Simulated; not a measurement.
**CHBe (doublet): correlated methods under varied settings at distance C1–H3 = 2.009 Å**

What do other methods and options give for CHBe (doublet) at this geometry, and how long do they take?

The runs use an electronic-structure code, Gaussian basis; the settings change from run to run.

33 further runs of the same task are left out: 14 for a known fault of the program, 15 that didn't finish, 4 set aside as unsound or not needed. Runs told in other sessions of the task aren't counted.

### 1 The system

The geometry derives from a PBE0/def2-TZVP stationary point (not a proven minimum). One bond is set to the value named and the two fragments are kept rigid.

3 atoms, charge 0, spin multiplicity 2.

Atoms are counted from 1 here; the program's logs count them from 0.

Bond lengths: C1–Be2 1.624 Å.

Coordinates:

```xyz
3

C     0.0000    0.0000   -0.1283
Be    0.0000    0.0000   -1.7525
H     0.0000    0.0000    1.8807
```

### 2 NEVPT2(3,7)/cc-pVDZ

The input, in.yaml:

```yaml
crystal:
  periodic: [false, false, false]
  atoms:
    - {symbol: C, position_ang: [0.000000, 0.000000, -0.128267]}
    - {symbol: Be, position_ang: [0.000000, 0.000000, -1.752467]}
    - {symbol: H, position_ang: [0.000000, 0.000000, 1.880733]}
basis:
  gaussian: {orbitals: cc-pVDZ}
magnetization: {spin_polarized: false, initial_magnetization: 1}
correlation: {method: sc_nevpt2, electrons: valence, active_space: {window: {electrons: 3, orbitals: 7}}}
accuracy: high
scf: {lower_state_search: off}
```

Launch:

```
$ dft run in.yaml --threads 1 --pin off --events-out ev --progress --plain --max-ram 2393MiB
```

Log:

```text
Functional definition: HF
  name "HF"
  cite "Fock, Z. Phys. 61, 126 (1930) doi:10.1007/BF01340294"
  parent pbe
  exchange = exact_x
  correlation = 0
these checks for a lower state are left out or cut short: stability, starts, cluster_reference, orbital_swaps, neighbouring_geometries, increment
634 factors; integrals over basis functions are off by at most 2.7e-9 eV
mean field evaluation 1: about -1431.3178 eV, gradient 2.1e1 eV
mean field evaluation 2: about -1431.3468 eV, gradient 2.1e1 eV
mean field evaluation 4: about -1433.7589 eV, gradient 1.1e1 eV
mean field evaluation 8: about -1434.6753 eV, gradient 3.0e-1 eV
mean field evaluation 16: about -1434.6763 eV, gradient 1.1e-8 eV
mean field -1434.67630211 eV, -52.7233816440 hartree, gradient 1.1e-8 eV, S^2 0.750000; 0 other end points of the search recorded, 0 dependent functions left out
reference -1434.67630211 eV, -52.7233816440 hartree; 6, 5 occupied and 27, 28 virtual orbitals, 634 factors
state -1436.63367280 eV, -52.7953136902 hartree
state -1436.63367280 eV, -52.7953136902 hartree; corrected -1439.97411259 eV, -52.9180725883 hartree
Total energy: -1439.97411259 eV, -52.9180725883 hartree
Checks for a lower state left out: stability, starts, cluster_reference, orbital_swaps, neighbouring_geometries, increment
```

Run time: 0.88 s. Hardware: 1 thread of AMD EPYC 7B13, shared host.

From the report: 39 determinants; active occupations 1.00, 0.99, 0.99, 0.00, 0.00, 0.00, 0.00.

### 3 MP2 on ROHF/6-31G

The input, in.yaml:

```yaml
crystal:
  periodic: [false, false, false]
  atoms:
    - {symbol: C, position_ang: [0.000000, 0.000000, -0.128267]}
    - {symbol: Be, position_ang: [0.000000, 0.000000, -1.752467]}
    - {symbol: H, position_ang: [0.000000, 0.000000, 1.880733]}
basis:
  gaussian: {orbitals: 6-31G, point_charges: [{charge: 0.50, position_ang: [3.865, -0.743, 0.672]}]}
magnetization: {spin_polarized: false, initial_magnetization: 1}
correlation: {method: mp2, electrons: outside_noble_gas}
```

Same command.

Log (excerpt; [...] marks lines left out):

```text
Functional definition: HF
  name "HF"
  cite "Fock, Z. Phys. 61, 126 (1930) doi:10.1007/BF01340294"
  parent pbe
[...]
284 factors; integrals over basis functions are off by at most 2.1e-4 eV
[...]
mean field -1434.22861668 eV, -52.7069295080 hartree, gradient 2.4e-6 eV, S^2 0.750000; 13 other end points of the search recorded, 0 dependent functions left out
[...]
unrestricted determinant -1437.75522287 eV, -52.8365298951 hartree, S^2 2.4687
2 core orbitals not correlated: weight in the atoms' cores, before any rotation towards them, 1.000 or more for the frozen orbitals, at most 0.000 for the correlated occupied ones
reference -1434.22861668 eV, -52.7069295080 hartree; 4, 3 occupied and 14, 15 virtual orbitals, 284 factors
second order -2.60028750 eV of doubles, -0.00995946 eV of singles
WARN: the method's energy lies above the unrestricted determinant's, so it is not that of the lowest state
Total energy: -1436.83886364 eV, -52.8028543146 hartree
```

It took 0.36 s on 1 thread of AMD EPYC 7B13, shared host.

The report marks this result as in doubt.

### 4 MRCISD+Q(relaxed)(5,3)/STO-3G

The input, in.yaml:

```yaml
crystal:
  periodic: [false, false, false]
  atoms:
    - {symbol: C, position_ang: [0.000000, 0.000000, -0.128267]}
    - {symbol: Be, position_ang: [0.000000, 0.000000, -1.752467]}
    - {symbol: H, position_ang: [0.000000, 0.000000, 1.880733]}
basis:
  gaussian: {orbitals: STO-3G}
magnetization: {spin_polarized: false, initial_magnetization: 1}
correlation: {method: fic_mrcisd_q_relaxed, electrons: all, active_space: {window: {electrons: 5, orbitals: 3}}}
scf: {lower_state_search: off}
```

Same command.

Log (excerpt; [...] marks lines left out):

```text
Functional definition: HF
  name "HF"
  cite "Fock, Z. Phys. 61, 126 (1930) doi:10.1007/BF01340294"
  parent pbe
[...]
133 factors; integrals over basis functions are off by at most 1.1e-3 eV
[...]
a density is far from that of the atoms, so the factors are made again for it
145 factors; integrals over basis functions are off by at most 1.1e-5 eV
[...]
mean field -1413.70077745 eV, -51.9525453305 hartree, gradient 2.5e-6 eV, S^2 0.750000; 1 other end points of the search recorded, 0 dependent functions left out
reference -1413.70077745 eV, -51.9525453305 hartree; 6, 5 occupied and 5, 6 virtual orbitals, 145 factors
state -1413.70077745 eV, -51.9525453305 hartree
contracted CI cycle   1: correlation 0.00000000 eV, 0.0000000000 hartree, residual 9.85e0 eV
contracted CI cycle   2: correlation -3.22155977 eV, -0.1183901380 hartree, residual 4.01e0 eV
contracted CI cycle   3: correlation -3.79326298 eV, -0.1393998433 hartree, residual 1.43e0 eV
[...]
contracted CI cycle  11: correlation -3.88316092 eV, -0.1427035319 hartree, residual 2.83e-2 eV
contracted CI cycle  12: correlation -3.88318084 eV, -0.1427042639 hartree, residual 1.36e-2 eV
contracted CI cycle  13: correlation -3.88318514 eV, -0.1427044219 hartree, residual 8.25e-3 eV
contracted CI cycle  14: correlation -3.88318633 eV, -0.1427044657 hartree, residual 3.41e-3 eV
contracted CI cycle  15: correlation -3.88318673 eV, -0.1427044803 hartree, residual 2.86e-3 eV
contracted CI cycle  16: correlation -3.88318681 eV, -0.1427044831 hartree, residual 1.14e-3 eV
contracted CI cycle  17: correlation -3.88318682 eV, -0.1427044836 hartree, residual 3.66e-4 eV
state -1413.70077745 eV, -51.9525453305 hartree; corrected -1418.49745385 eV, -52.1288199370 hartree
WARN: 2 active orbitals are nearly empty or full. The corrections depend on them more than the energy does, and are more stable in an active space without them
Total energy: -1418.49745385 eV, -52.1288199370 hartree
Checks for a lower state left out: stability, starts, cluster_reference, orbital_swaps, neighbouring_geometries, increment
```

Run time: 0.39 s. Hardware: 1 thread of AMD EPYC 7B13, shared host.

From the report: 2 determinants; active occupations 2.00, 2.00, 1.00. The report marks this result as in doubt.

### 5 CCSDT(Q)/B on UHF/6-31G

The input, in.yaml:

```yaml
crystal:
  periodic: [false, false, false]
  atoms:
    - {symbol: C, position_ang: [0.000000, 0.000000, -0.128267]}
    - {symbol: Be, position_ang: [0.000000, 0.000000, -1.752467]}
    - {symbol: H, position_ang: [0.000000, 0.000000, 1.880733]}
basis:
  gaussian: {orbitals: 6-31G}
magnetization: {spin_polarized: true, initial_magnetization: 1}
correlation: {method: ccsdt_q_b, electrons: outside_noble_gas}
output: {forces: true}
```

The command is unchanged.

Log (excerpt; [...] marks lines left out):

```text
Functional definition: HF
  name "HF"
  cite "Fock, Z. Phys. 61, 126 (1930) doi:10.1007/BF01340294"
  parent pbe
[...]
446 factors; integrals over basis functions are off by at most 9.5e-8 eV
[...]
mean field -1437.72358735 eV, -52.8353673111 hartree, gradient 7.1e-6 eV, S^2 2.472985; 12 other end points of the search recorded, 0 dependent functions left out
determinant -1437.72358735 eV, -52.8353673111 hartree, with singles and doubles -1439.50132985 eV, -52.9006981431 hartree
determinant -1436.37988845 eV, -52.7859872871 hartree, with singles and doubles -1438.97974074 eV, -52.8815300966 hartree
determinant -1436.16113267 eV, -52.7779481607 hartree, with singles and doubles -1438.98053251 eV, -52.8815591938 hartree
determinant -1436.08692374 eV, -52.7752210328 hartree, with singles and doubles -1439.29367941 eV, -52.8930671300 hartree
[...]
reference -1437.72358735 eV, -52.8353673111 hartree; 4, 3 occupied and 14, 15 virtual orbitals, 446 factors
second order -1.13587718 eV of doubles, -0.00000000 eV of singles
cycle   1  -1.38625322 eV  change   -2.5e-1 eV  update   6.0e-2
[...]
cycle  39  -2.02502736 eV  change    3.8e-7 eV  update   6.3e-7
perturbative correction -0.01770753 eV, -0.0006507399 hartree
WARN: the results are in doubt because among natural orbitals full CI differs from the method by +0.156 eV
[...]
Total energy: -1439.76632225 eV, -52.9104364339 hartree
Atom 0 at     0.000000     0.000000    -0.128267 Å, force     0.000000    -0.000000     3.211492 eV/Å
Atom 1 at     0.000000     0.000000    -1.752467 Å, force    -0.000000     0.000000    -0.823478 eV/Å
Atom 2 at     0.000000     0.000000     1.880733 Å, force     0.000000    -0.000000    -2.388014 eV/Å
Dipole moment:     0.000000    -0.000000     0.011199 e Å
In doubt: among natural orbitals full CI differs from the method by +0.156 eV
```

It took 15 s on 1 thread of AMD EPYC 7B13, shared host.

From the report: ⟨S²⟩ of the determinant 2.473 (pure doublet: 0.75); correlation -2.0427 eV; T1 0.071; largest double amplitude 0.26. The determinant of CCSDT(Q)/B (⟨S²⟩ 2.47) is far from a pure spin state, so its energy mixes those of several spin states; high orders of coupled cluster remove much of that, low ones don't. Mind the lines of doubt at the end of the log.

### 6 BCCD on ROHF/6-31++G**

The input, in.yaml:

```yaml
crystal:
  periodic: [false, false, false]
  atoms:
    - {symbol: C, position_ang: [0.000000, 0.000000, -0.128267]}
    - {symbol: Be, position_ang: [0.000000, 0.000000, -1.752467]}
    - {symbol: H, position_ang: [0.000000, 0.000000, 1.880733]}
basis:
  gaussian: {orbitals: "6-31++G**"}
magnetization: {spin_polarized: false, initial_magnetization: 1}
correlation: {method: bccd, electrons: all}
output: {forces: true}
```

Same command.

Log (excerpt; [...] marks lines left out):

```text
Functional definition: HF
  name "HF"
  cite "Fock, Z. Phys. 61, 126 (1930) doi:10.1007/BF01340294"
  parent pbe
[...]
382 factors; integrals over basis functions are off by at most 1.2e-3 eV
[...]
mean field -1434.58812281 eV, -52.7201411146 hartree, gradient 2.0e-6 eV, S^2 0.750000; 13 other end points of the search recorded, 0 dependent functions left out
[...]
determinant -1434.58812281 eV, -52.7201411146 hartree, with singles and doubles -1439.71500289 eV, -52.9085504822 hartree
determinant -1433.82790961 eV, -52.6922037947 hartree, with singles and doubles -1439.69424695 eV, -52.9077877155 hartree
determinant -1433.74987589 eV, -52.6893361085 hartree, with singles and doubles -1439.50464800 eV, -52.9008200826 hartree
determinant -1433.68351763 eV, -52.6868974874 hartree, with singles and doubles -1439.53154764 eV, -52.9018086264 hartree
determinant -1432.89611257 eV, -52.6579608852 hartree, with singles and doubles -1438.82259246 eV, -52.8757550038 hartree
[...]
determinant -1433.68351763 eV, -52.6868974874 hartree, with singles and doubles -1439.67646159 eV, -52.9071341158 hartree
unrestricted determinant -1438.05158266 eV, -52.8474209163 hartree, S^2 2.4680
reference -1434.58812281 eV, -52.7201411146 hartree; 6, 5 occupied and 38, 39 virtual orbitals, 382 factors
second order -4.00923010 eV of doubles, -0.00900106 eV of singles
cycle   1  -5.11500214 eV  change   -3.8e-4 eV  update   1.3e-2
[...]
cycle  21  -5.11459409 eV  change   -4.7e-7 eV  update   7.4e-7
WARN: in the space of 8 natural orbitals, full CI finds another state of this spin 1.193 eV below this run's state, or below the method's energy where it doesn't find this run's state
[...]
Total energy: -1439.70271690 eV, -52.9080989807 hartree
Atom 0 at     0.000000     0.000000    -0.128267 Å, force    -0.000000     0.000000     3.402660 eV/Å
Atom 1 at     0.000000     0.000000    -1.752467 Å, force     0.000000    -0.000000    -0.515270 eV/Å
Atom 2 at     0.000000     0.000000     1.880733 Å, force     0.000000    -0.000000    -2.887389 eV/Å
Dipole moment:     0.000000     0.000000     0.021559 e Å
```

Wall time 13 s (1 thread of AMD EPYC 7B13, shared host).

From the report: correlation -5.1146 eV; largest double amplitude 0.15. The report marks this result as in doubt.

### 7 The runs in one table

Where basis and cores are those of an earlier FCI/6-31G run (-1439.5787 eV), and the records show the same count of frozen orbitals and kind of state, the miss against it is given; a blank cell means that this couldn't be shown. † marks a result that the program doubts.

```tsv
level	correlated	functions	energy (eV)	from FCI (meV)	time
NEVPT2(3,7)/cc-pVDZ	valence	33	-1439.9741		0.88 s
MP2 on ROHF/6-31G (beside a point charge) †	outside noble gas	20	-1436.8389		0.36 s
MRCISD+Q(relaxed)(5,3)/STO-3G †	all	11	-1418.4975		0.39 s
CCSDT(Q)/B on UHF/6-31G †	outside noble gas	20	-1439.7663	-187.6	15 s
BCCD on ROHF/6-31++G** †	all	44	-1439.7027		13 s
```

### 8 Results

```
quantity                                                value
    runs                                                    5
quickest  MP2 on ROHF/6-31G (beside a point charge) †, 0.36 s
 slowest                      CCSDT(Q)/B on UHF/6-31G †, 15 s
```

In words: Total energies in different bases, with other cores or another treatment of relativity can't be set against each other. CCSDT(Q)/B on UHF/6-31G † took 42 times as long as MP2 on ROHF/6-31G (beside a point charge) †; the jobs differ in more than the method.
